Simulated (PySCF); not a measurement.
# NbF5: fields and orbitals, part 2 of 4

For NbF5, the scripts below analyse its density (charges, bond critical points, surface potential), see where an electron leaves and enters, compute its lowest excited states, localise its valence orbitals and measure its response to a uniform field.

PySCF 2.14.0; Gaussian basis, gas phase. The steps go on from the part before.

**4. Removing and adding an electron (PBE0/def2-tzvp)**

input.py reads:

```python
import numpy as np
from pyscf import gto, scf, dft
from pyscf.scf import atom_ks, atom_hf
from scipy.linalg import block_diag

def solve(mol, dm0=None, hcore=None):
    mf = (dft.UKS if mol.spin else dft.RKS)(mol, xc='pbe0')
    mf.grids.level = 3
    mf = mf.density_fit(auxbasis='def2-universal-jkfit')
    mf.conv_tol, mf.max_cycle = 1e-8, 80
    if hcore is not None:
        mf.get_hcore = lambda *args: hcore
    mf.kernel(dm0)
    if not mf.converged:
        mf = mf.newton().run(mf.mo_coeff, mf.mo_occ, max_cycle=30)
    assert mf.converged, 'SCF not converged'
    return mf

mol = gto.M(atom='''
F      1.78529    -0.00020    -0.00140
Nb    -0.00011    -0.00005    -0.00004
F     -0.00059    -1.75524    -0.47296
F     -0.00093     1.28735    -1.28351
F      0.00207     0.46804     1.75659
F     -1.78534     0.00025     0.00146
''', basis='def2-tzvp', ecp={'Nb': 'def2-tzvp'}, charge=0, spin=0, verbose=4)
mf = solve(mol)
out = dict(e0=mf.e_tot, dm0=mf.make_rdm1(), c=mf.mo_coeff, occ=mf.mo_occ, eps=mf.mo_energy)
for name, dq, spin in [('cation', 1, 1), ('anion', -1, 1)]:
    ion = mol.copy().set(charge=mol.charge + dq, spin=spin).build()
    mi = solve(ion)
    if spin and dq > 0 and mol.nao < 130:
        c, _, stable, _ = mi.stability(return_status=True)
        if not stable:
            mi = solve(ion, mi.make_rdm1(c, mi.mo_occ))
    print(name, 'vertical energy change / eV', (mi.e_tot - mf.e_tot) * 27.211386)
    out.update({'e_' + name: mi.e_tot, 'dm_' + name: mi.make_rdm1(), 's2_' + name: mi.spin_square()[0], 'eps_' + name: mi.mo_energy, 'occ_' + name: mi.mo_occ})
# spherically averaged free atoms, for the promolecule
atom_ks.AtomSphAverageRKS.init_guess_by_vsap = lambda self, mol=None: self.init_guess_by_minao(mol)  # core potentials
atm = atom_ks.get_atm_nrks(mol, xc='pbe0')
pro = block_diag(*[(atm[a[0]][2] * atm[a[0]][3]) @ atm[a[0]][2].T for a in mol._atom])
np.savez('result.npz', pro=pro, **out)
```

Launch:

```sh
$ OMP_NUM_THREADS=1 python input.py
```

The log of the run:

```text
[ENV] PYSCF_TMPDIR <dir>
[ENV] PYSCF_MAX_MEMORY 1650
[INPUT] verbose = 4
[INPUT] num. atoms = 6
[INPUT] num. electrons = 58
[INPUT] charge = 0
[INPUT] spin (= nelec alpha-beta = 2S) = 0
[INPUT] symmetry False subgroup None
[INPUT] Mole.unit = angstrom
[INPUT] Symbol           X                Y                Z      unit          X                Y                Z       unit  Magmom
[INPUT]  1 F      1.785290000000  -0.000200000000  -0.001400000000 AA    3.373709152925  -0.000377945225  -0.002645616574 Bohr   0.0
[INPUT]  2 Nb    -0.000110000000  -0.000050000000  -0.000040000000 AA   -0.000207869874  -0.000094486306  -0.000075589045 Bohr   0.0
[INPUT]  3 F     -0.000590000000  -1.755240000000  -0.472960000000 AA   -0.001114938413  -3.316922882882  -0.893764867874 Bohr   0.0
[INPUT]  4 F     -0.000930000000   1.287350000000  -1.283510000000 AA   -0.001757445296   2.432738926459  -2.425482378141 Bohr   0.0
[INPUT]  5 F      0.002070000000   0.468040000000   1.756590000000 AA    0.003911733078   0.884467415341   3.319474013150 Bohr   0.0
[INPUT]  6 F     -1.785340000000   0.000250000000   0.001460000000 AA   -3.373803639231   0.000472431531   0.002759000142 Bohr   0.0

nuclear repulsion = 325.315269050618
number of shells = 69
number of NR pGTOs = 290
number of NR cGTOs = 195
basis = def2-tzvp
ecp = {'Nb': 'def2-tzvp'}

******** <class 'pyscf.df.df_jk.DFRKS'> ********
method = DFRKS
initial guess = minao
damping factor = 0
level_shift factor = 0
DIIS = <class 'pyscf.scf.diis.CDIIS'>
diis_start_cycle = 1
diis_space = 8
diis_damp = 0
SCF conv_tol = 1e-08
SCF conv_tol_grad = None
SCF max_cycles = 80
direct_scf = False
XC library pyscf.dft.libxc version 7.0.0
    S. Lehtola, C. Steigemann, M. J.T. Oliveira, and M. A.L. Marques.,  SoftwareX 7, 1–5 (2018)
XC functionals = pbe0
    C. Adamo and V. Barone.,  J. Chem. Phys. 110, 6158 (1999)
    M. Ernzerhof and G. E. Scuseria.,  J. Chem. Phys. 110, 5029 (1999)
radial grids:
    Treutler-Ahlrichs [JCP 102, 346 (1995); DOI:10.1063/1.469408] (M4) radial grids

becke partition: Becke, JCP 88, 2547 (1988); DOI:10.1063/1.454033
pruning grids: <function nwchem_prune at 0xec1aa839b600>
grids dens level: 3
symmetrized grids: False
atomic radii adjust function: <function treutler_atomic_radii_adjust at 0xec1aa83d0540>
small_rho_cutoff = 0
Set gradient conv threshold to 0.0001
Initial guess from minao.
tot grids = 93752
******** <class 'pyscf.df.df.DF'> ********
auxbasis = def2-universal-jkfit
init E= -550.121308688198
[... the frontier-level lines of each cycle are left out ...]
cycle= 1 E= -555.941132803566  delta_E= -5.82  |g|= 1.21  |ddm|= 4.63
cycle= 2 E= -555.980713422982  delta_E= -0.0396  |g|=  1.1  |ddm|= 1.91
cycle= 3 E= -556.219410834975  delta_E= -0.239  |g|= 0.415  |ddm|= 1.02
cycle= 4 E= -556.243381056492  delta_E= -0.024  |g|= 0.0614  |ddm|= 0.178
cycle= 5 E= -556.243979062992  delta_E= -0.000598  |g|= 0.00645  |ddm|= 0.0377
cycle= 6 E= -556.243982328188  delta_E= -3.27e-06  |g|= 0.00372  |ddm|= 0.00383
cycle= 7 E= -556.243984214725  delta_E= -1.89e-06  |g|= 0.000992  |ddm|= 0.0017
cycle= 8 E= -556.243984385834  delta_E= -1.71e-07  |g|= 4.18e-05  |ddm|= 0.000565
cycle= 9 E= -556.24398438624  delta_E= -4.06e-10  |g|= 8.04e-06  |ddm|= 3.29e-05
Extra cycle  E= -556.243984386216  delta_E= 2.43e-11  |g|= 1.54e-05  |ddm|= 1.06e-05
converged SCF energy = -556.243984386216

******** <class 'pyscf.df.df_jk.DFUKS'> ********
method = DFUKS
initial guess = minao
damping factor = 0
level_shift factor = 0
DIIS = <class 'pyscf.scf.diis.CDIIS'>
diis_start_cycle = 1
diis_space = 8
diis_damp = 0
SCF conv_tol = 1e-08
SCF conv_tol_grad = None
SCF max_cycles = 80
direct_scf = False
number electrons alpha = 29  beta = 28
XC library pyscf.dft.libxc version 7.0.0
    S. Lehtola, C. Steigemann, M. J.T. Oliveira, and M. A.L. Marques.,  SoftwareX 7, 1–5 (2018)
XC functionals = pbe0
    C. Adamo and V. Barone.,  J. Chem. Phys. 110, 6158 (1999)
    M. Ernzerhof and G. E. Scuseria.,  J. Chem. Phys. 110, 5029 (1999)
radial grids:
    Treutler-Ahlrichs [JCP 102, 346 (1995); DOI:10.1063/1.469408] (M4) radial grids

becke partition: Becke, JCP 88, 2547 (1988); DOI:10.1063/1.454033
pruning grids: <function nwchem_prune at 0xec1aa839b600>
grids dens level: 3
symmetrized grids: False
atomic radii adjust function: <function treutler_atomic_radii_adjust at 0xec1aa83d0540>
small_rho_cutoff = 0
Set gradient conv threshold to 0.0001
tot grids = 93752
******** <class 'pyscf.df.df.DF'> ********
auxbasis = def2-universal-jkfit
init E= -550.121308688197



cycle= 1 E= -555.447068184008  delta_E= -5.33  |g|= 0.793  |ddm|=  3.3
cycle= 2 E= -555.076777231807  delta_E= 0.37  |g|= 1.24  |ddm|= 1.43
cycle= 3 E= -555.558419421664  delta_E= -0.482  |g|= 0.641  |ddm|= 0.961
cycle= 4 E= -555.694742288758  delta_E= -0.136  |g|= 0.149  |ddm|= 0.388
cycle= 5 E= -555.697080459748  delta_E= -0.00234  |g|= 0.11  |ddm|= 0.101
cycle= 6 E= -555.701014856351  delta_E= -0.00393  |g|= 0.0437  |ddm|= 0.0763
cycle= 7 E= -555.701511486722  delta_E= -0.000497  |g|= 0.0208  |ddm|= 0.0286
cycle= 8 E= -555.701486586845  delta_E= 2.49e-05  |g|= 0.0289  |ddm|= 0.0313
...
method = DFUKS
initial guess = minao
damping factor = 0
level_shift factor = 0
DIIS = <class 'pyscf.scf.diis.CDIIS'>
diis_start_cycle = 1
diis_space = 8
diis_damp = 0
SCF conv_tol = 1e-08
SCF conv_tol_grad = None
SCF max_cycles = 80
direct_scf = False
number electrons alpha = 30  beta = 29
XC library pyscf.dft.libxc version 7.0.0
    S. Lehtola, C. Steigemann, M. J.T. Oliveira, and M. A.L. Marques.,  SoftwareX 7, 1–5 (2018)
XC functionals = pbe0
    C. Adamo and V. Barone.,  J. Chem. Phys. 110, 6158 (1999)
    M. Ernzerhof and G. E. Scuseria.,  J. Chem. Phys. 110, 5029 (1999)
radial grids:
    Treutler-Ahlrichs [JCP 102, 346 (1995); DOI:10.1063/1.469408] (M4) radial grids

becke partition: Becke, JCP 88, 2547 (1988); DOI:10.1063/1.454033
pruning grids: <function nwchem_prune at 0xec1aa839b600>
grids dens level: 3
symmetrized grids: False
atomic radii adjust function: <function treutler_atomic_radii_adjust at 0xec1aa83d0540>
small_rho_cutoff = 0
Set gradient conv threshold to 0.0001
tot grids = 93752
******** <class 'pyscf.df.df.DF'> ********
auxbasis = def2-universal-jkfit
init E= -550.121308688197




cycle= 1 E= -555.61944592489  delta_E= -5.5  |g|= 1.22  |ddm|= 3.32


cycle= 2 E= -555.416240291768  delta_E= 0.203  |g|= 1.32  |ddm|= 6.84
cycle= 3 E= -556.215520585315  delta_E= -0.799  |g|= 0.321  |ddm|= 6.66
cycle= 4 E= -556.246475185333  delta_E= -0.031  |g|= 0.155  |ddm|= 0.181
cycle= 5 E= -556.253829311868  delta_E= -0.00735  |g|= 0.0204  |ddm|= 0.0835
cycle= 6 E= -556.253907860548  delta_E= -7.85e-05  |g|= 0.0133  |ddm|= 0.0141
cycle= 7 E= -556.253958390551  delta_E= -5.05e-05  |g|= 0.00339  |ddm|= 0.00717
cycle= 8 E= -556.253962337461  delta_E= -3.95e-06  |g|= 0.000621  |ddm|= 0.00198
cycle= 9 E= -556.253962546642  delta_E= -2.09e-07  |g|= 0.000221  |ddm|= 0.000562
cycle= 10 E= -556.253962585702  delta_E= -3.91e-08  |g|= 7.91e-05  |ddm|= 0.000298
cycle= 11 E= -556.253962594579  delta_E= -8.88e-09  |g|= 7.69e-05  |ddm|= 0.000218
Extra cycle  E= -556.253962599004  delta_E= -4.42e-09  |g|= 0.000118  |ddm|= 0.000207
converged SCF energy = -556.253962599004  <S^2> = 0.75163314  2S+1 = 2.0016325
anion vertical energy change / eV -0.2715209997748189
Spherically averaged atomic KS for {'F', 'Nb'}

******** <class 'pyscf.scf.atom_ks.AtomSphAverageRKS'> ********
method = AtomSphAverageRKS
initial guess = vsap
damping factor = 0
level_shift factor = 0
diis_start_cycle = 1
diis_space = 12
SCF conv_tol = 1e-09
SCF conv_tol_grad = None
SCF max_cycles = 50
direct_scf = True
direct_scf_tol = 1e-13
XC library pyscf.dft.libxc version 7.0.0
    S. Lehtola, C. Steigemann, M. J.T. Oliveira, and M. A.L. Marques.,  SoftwareX 7, 1–5 (2018)
XC functionals = pbe0
    C. Adamo and V. Barone.,  J. Chem. Phys. 110, 6158 (1999)
    M. Ernzerhof and G. E. Scuseria.,  J. Chem. Phys. 110, 5029 (1999)
radial grids:
    Treutler-Ahlrichs [JCP 102, 346 (1995); DOI:10.1063/1.469408] (M4) radial grids

becke partition: Becke, JCP 88, 2547 (1988); DOI:10.1063/1.454033
pruning grids: <function nwchem_prune at 0xec1aa839b600>
grids dens level: 3
symmetrized grids: False
atomic radii adjust function: <function treutler_atomic_radii_adjust at 0xec1aa83d0540>
User specified grid scheme (100, 434)
small_rho_cutoff = 0
Set gradient conv threshold to 3.16228e-05
tot grids = 25232
init E= 225.747772102197
cycle= 1 E= 225.743769217696  delta_E= -0.004  |g|=    0  |ddm|= 0.0531
cycle= 2 E= 225.743765817918  delta_E= -3.4e-06  |g|=    0  |ddm|= 0.00334
cycle= 3 E= 225.743765805502  delta_E= -1.24e-08  |g|=    0  |ddm|= 0.00134
cycle= 4 E= 225.743765366426  delta_E= -4.39e-07  |g|=    0  |ddm|= 0.000689
cycle= 5 E= 225.743765366421  delta_E= -5.46e-12  |g|=    0  |ddm|= 1.7e-05
Extra cycle  E= 225.74376536642  delta_E= -8.24e-13  |g|=    0  |ddm|= 1.53e-05
Atomic HF for atom  F  converged. SCF energy = 225.74376536642

******** <class 'pyscf.scf.atom_ks.AtomSphAverageRKS'> ********
method = AtomSphAverageRKS
initial guess = vsap
damping factor = 0
level_shift factor = 0
diis_start_cycle = 1
diis_space = 12
SCF conv_tol = 1e-09
SCF conv_tol_grad = None
SCF max_cycles = 50
direct_scf = True
direct_scf_tol = 1e-13
XC library pyscf.dft.libxc version 7.0.0
    S. Lehtola, C. Steigemann, M. J.T. Oliveira, and M. A.L. Marques.,  SoftwareX 7, 1–5 (2018)
XC functionals = pbe0
    C. Adamo and V. Barone.,  J. Chem. Phys. 110, 6158 (1999)
    M. Ernzerhof and G. E. Scuseria.,  J. Chem. Phys. 110, 5029 (1999)
radial grids:
    Treutler-Ahlrichs [JCP 102, 346 (1995); DOI:10.1063/1.469408] (M4) radial grids

becke partition: Becke, JCP 88, 2547 (1988); DOI:10.1063/1.454033
pruning grids: <function nwchem_prune at 0xec1aa839b600>
grids dens level: 3
symmetrized grids: False
atomic radii adjust function: <function treutler_atomic_radii_adjust at 0xec1aa83d0540>
User specified grid scheme (100, 434)
small_rho_cutoff = 0
Set gradient conv threshold to 3.16228e-05
tot grids = 23448
init E= 274.718418350987
cycle= 1 E= 268.938366353403  delta_E= -5.78  |g|=    0  |ddm|= 4.33
cycle= 2 E= 268.94598700127  delta_E= 0.00762  |g|=    0  |ddm|= 3.62
cycle= 3 E= 268.699003768973  delta_E= -0.247  |g|=    0  |ddm|= 1.48
cycle= 4 E= 268.698836534052  delta_E= -0.000167  |g|=    0  |ddm|= 0.208
cycle= 5 E= 268.698666779065  delta_E= -0.00017  |g|=    0  |ddm|= 0.0583
cycle= 6 E= 268.698662521162  delta_E= -4.26e-06  |g|=    0  |ddm|= 0.035
cycle= 7 E= 268.698642203775  delta_E= -2.03e-05  |g|=    0  |ddm|= 0.0157
cycle= 8 E= 268.698642193409  delta_E= -1.04e-08  |g|=    0  |ddm|= 0.00182
cycle= 9 E= 268.698642147542  delta_E= -4.59e-08  |g|=    0  |ddm|= 0.000743
cycle= 10 E= 268.698642147509  delta_E= -3.27e-11  |g|=    0  |ddm|= 0.000103
Extra cycle  E= 268.698642147487  delta_E= -2.23e-11  |g|=    0  |ddm|= 7.06e-05
Atomic HF for atom  Nb  converged. SCF energy = 268.698642147487
```

Run time: 5.3 min. Hardware: 1 thread of Arm Neoverse V1, shared host; peak memory 0.94 GiB.

(Part 2 of 4 ends here.)
